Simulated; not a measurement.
# La (dhcp): from the first guess to the electronic structure

Aim: bring La (dhcp) to zero pressure, then compute its bands, density of states and charges. Whether the element takes this structure at low temperature is a separate question.

Method: DFT PBE, scalar-relativistic, plane waves, PAW.

**1. The starting structure**

Symmetry: P6_3/mmc, No. 194, hexagonal system. The conventional cell has a = 3.770 Å, b = 3.770 Å, c = 12.130 Å, α = 90.00°, β = 90.00°, γ = 120.00°. Around La (site symmetry -3m) lie 12 La at 3.73 to 3.77 Å. La (site symmetry -6m2) is surrounded by 12 La at 3.73 to 3.77 Å.

As a file:

```xyz
4
Lattice="3.7700 0.0000 0.0000 -1.8850 3.2649 0.0000 0.0000 0.0000 12.1300" Properties=species:S:1:pos:R:3 pbc="T T T"
La    0.0000    0.0000    0.0000
La    0.0000    0.0000    6.0650
La    0.0000    2.1766    3.0325
La    1.8850    1.0883    9.0975
```

**2. Relaxing cell and atoms**

input.yaml reads:

```yaml
crystal:
  lattice:
    - [3.77, 0.0, 0.0]
    - [-1.885, 3.2649157723, 0.0]
    - [0.0, 0.0, 12.13]
  atoms:
    - { symbol: La, position: [0.0, 0.0, 0.0] }
    - { symbol: La, position: [0.0, 0.0, 0.5] }
    - { symbol: La, position: [0.3333333333, 0.6666666667, 0.25] }
    - { symbol: La, position: [0.6666666667, 0.3333333333, 0.75] }
basis:
  ecutwfc: 420
  ecutrho_ratio: 4
kpoints:
  mp_grid: { grid: [14, 14, 4] }
hamiltonian:
  xc: pbe
scf:
  occupations: { method: gaussian, width: 0.05 }
output:
  forces: true
  stress: true
  eigenvalues: true
relax:
  f_tol: 0.01
  max_steps: 60
  cell: { stress_tol: 0.04 }
```

After this run come: A single point with the electronic structure.

Q: Predict the outcome of this session. Wanted: space group; conventional cell; volume; pressure; gap; states at the Fermi level.

The runs gave:

| quantity | value |
| --- | --- |
| space group | P6_3/mmc (No. 194) |
| conventional cell | a = 3.774 Å, b = 3.774 Å, c = 12.060 Å, α = 90.00°, β = 90.00°, γ = 120.00° |
| volume | 37.180 Å³/atom |
| pressure | 0.00 GPa |
| gap | none (metal) |
| states at the Fermi level | about 6.5 (mean within 0.5 eV; 8.1 at the level itself) per eV per cell |

From the first run shown, the volume went from 37.33 to 37.18 Å³/atom (-0.4 %) in one relaxation, where the pressure is zero within 0.01 GPa. Bands cross the Fermi level, so it is a metal at this level; the largest share of the states at the Fermi level is La 5d (79 % of the projected weight). A measured lattice constant a of La is 3.772 Å (quoted in “In situ and real-time monitoring of structure formation during non-reactive sputter deposition of lanthanum and reactive sputter deposition of lanthanum nitride”, 2018, pmc:6068614); the calculated 3.774 Å misses it by 0.0 %. The calculation is for 0 K without zero-point motion.

**Sources of the measured values.**

“In situ and real-time monitoring of structure formation during non-reactive sputter deposition of lanthanum and reactive sputter deposition of lanthanum nitride”, 2018, pmc:6068614 quotes, for a bulk crystal of La: lattice constant a 3.772 Å.

Wall-clock times with 4 atoms in the input: PBE cell relaxation, 56 s; PBE single point, 70 s. They ran on 2 threads (processor not recorded). Each time covers all that its run computed. The program was a development build.
